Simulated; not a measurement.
# SiGeS (triplet): from a generated start to a stationary point

Where does this start of SiGeS (triplet) end when it is relaxed?

Method: UKS PBE0/def2-TZVP; program: unnamed code, Gaussian basis.

**1. Starting geometry**

3 atoms, charge 0, spin multiplicity 3.

Atoms are counted from 1 here; the program's logs count them from 0.

Bond lengths: Ge1–S2 2.133 Å, S2–Si3 2.229 Å. Angles: Ge1–S2–Si3 135.7°.

As a file:

| atom | x (Å) | y (Å) | z (Å) |
| --- | --- | --- | --- |
| Ge1 | -1.3308 | -0.1940 | -0.0020 |
| S2 | 0.6408 | 0.6213 | 0.0053 |
| Si3 | 2.7102 | -0.2077 | -0.0010 |

The start was built by rule and, where that kept it together, relaxed with GFN2-xTB. Sticks and bond lists go by distance. No spin-orbit coupling is included. 

**2. Relaxation**

The input, in.yaml:

```yaml
crystal:
  periodic: [false, false, false]
  atoms:
    - {symbol: Ge, position_ang: [-1.330751, -0.193961, -0.001969]}
    - {symbol: S, position_ang: [0.640817, 0.621310, 0.005343]}
    - {symbol: Si, position_ang: [2.710223, -0.207686, -0.001008]}
basis:
  gaussian: {orbitals: def2-TZVP}
magnetization: {spin_polarized: true, initial_magnetization: 2}
hamiltonian: {xc: pbe0}
relax: {f_tol: 0.004, max_steps: 80}
```

The run is started by

```sh
dft run in.yaml --threads 1 --pin off --events-out ev --progress --plain --max-ram 2176MiB
```

The log of the run, shortened:

```text
Functional definition: PBE0
  name "PBE0"
  cite "Adamo & Barone, J. Chem. Phys. 110, 6158 (1999) doi:10.1063/1.478522"
  cite "Perdew, Burke & Ernzerhof, Phys. Rev. Lett. 77, 3865 (1996) doi:10.1103/PhysRevLett.77.3865"
  parent pbe
[...]
940 factors; their error is unknown
[...]
mean field -75215.79646506 eV, -2764.1295369930 hartree, gradient 6.0e-6 eV, S^2 2.051770; 8 other end points of the search recorded, 0 dependent functions left out
[...]
reference -75215.79648924 eV, -2764.1295378816 hartree; 32, 30 occupied and 90, 92 virtual orbitals, 940 factors
relax step   1: F+E_penalty+E_count = -75215.79646506 eV  Δ(F+E_penalty+E_count) = +0.000e0 eV  max|allowed force component| = 1.191e0 eV/Å  Δτ_max = 0.0000 Å  (172 SCF iters, accepted)
[...]
relax step   3: F+E_penalty+E_count = -75215.66229007 eV  Δ(F+E_penalty+E_count) = +2.762e-1 eV  max|allowed force component| = 5.264e0 eV/Å  Δτ_max = 0.1948 Å  (48 SCF iters, rejected (line search))
[...]
relax step   5: F+E_penalty+E_count = -75216.10605690 eV  Δ(F+E_penalty+E_count) = -5.264e-2 eV  max|allowed force component| = 3.663e-1 eV/Å  Δτ_max = 0.1000 Å  (48 SCF iters, accepted)
[...]
relax step   7: F+E_penalty+E_count = -75216.15179668 eV  Δ(F+E_penalty+E_count) = -9.570e-3 eV  max|allowed force component| = 2.841e-2 eV/Å  Δτ_max = 0.1091 Å  (40 SCF iters, accepted)
[...]
relax step   8: F+E_penalty+E_count = -75216.15189371 eV  Δ(F+E_penalty+E_count) = -9.703e-5 eV  max|allowed force component| = 3.115e-2 eV/Å  Δτ_max = 0.0159 Å  (37 SCF iters, accepted)
[...]
relax step   9: F+E_penalty+E_count = -75216.15194874 eV  Δ(F+E_penalty+E_count) = -5.503e-5 eV  max|allowed force component| = 9.878e-4 eV/Å  Δτ_max = 0.0021 Å  (34 SCF iters, accepted)
940 factors; their error is unknown
[...]
mean field -75216.15194874 eV, -2764.1426007774 hartree, gradient 1.9e-5 eV, S^2 2.049047; 3 other end points of the search recorded, 0 dependent functions left out
[...]
reference -75216.15197345 eV, -2764.1426016852 hartree; 32, 30 occupied and 90, 92 virtual orbitals, 940 factors
Total energy: -75216.15197345 eV, -2764.1426016852 hartree
Atom 0 at    -1.457277     0.059338     0.000106 Å, force    -0.000085    -0.000070    -0.000001 eV/Å
Atom 1 at     0.725556     0.073382     0.000804 Å, force    -0.000903     0.000137     0.000001 eV/Å
Atom 2 at     2.752011     0.086942     0.001456 Å, force     0.000988    -0.000068    -0.000000 eV/Å
Dipole moment:    -0.018160    -0.000039    -0.000005 e Å
```

Run time: 1.8 min. Hardware: 1 thread of Intel Xeon Platinum 8259CL at 2.50GHz, shared host; peak memory 0.54 GiB.

The steps of the relaxation: (the energy doesn't fall at every step)

| step | energy from step 1 (eV) | largest force component (eV/Å) |
| --- | --- | --- |
| 1 | 0.0000 | 1.1909 |
| 2 | -0.1421 | 1.1358 |
| 3 | 0.1342 | 5.2645 |
| 4 | -0.2570 | 0.5772 |
| 5 | -0.3096 | 0.3663 |
| 6 | -0.3458 | 0.1831 |
| 7 | -0.3553 | 0.0284 |
| 8 | -0.3554 | 0.0311 |
| 9 | -0.3555 | 0.0010 |

Bonds that changed most:

| bond | before (Å) | after (Å) | change (Å) |
| --- | --- | --- | --- |
| S2–Si3 | 2.229 | 2.027 | -0.203 |
| Ge1–S2 | 2.133 | 2.183 | +0.049 |

Mulliken charges at the end point, from the report:

| atom | value (e) |
| --- | --- |
| Ge1 | 0.11 |
| S2 | -0.20 |
| Si3 | 0.09 |

At the end: Bond lengths: Ge1–S2 2.183 Å, S2–Si3 2.027 Å. Angles: Ge1–S2–Si3 180.0°.

**3. Results**

| quantity | value |
| --- | --- |
| steps | 9 |
| energy gained | 0.355 eV |
| shift from the start (rms) | 0.398 Å |
| total energy | -75216.1520 eV |
| dipole moment | 0.09 D |
| ⟨S²⟩ | 2.049 |

In words: The bonds of the start are those of the end. S2–Si3 went from 2.229 to 2.027 Å. No vibrations were run, so this is a stationary point, not a proven minimum, and this spin need not be the ground state's.
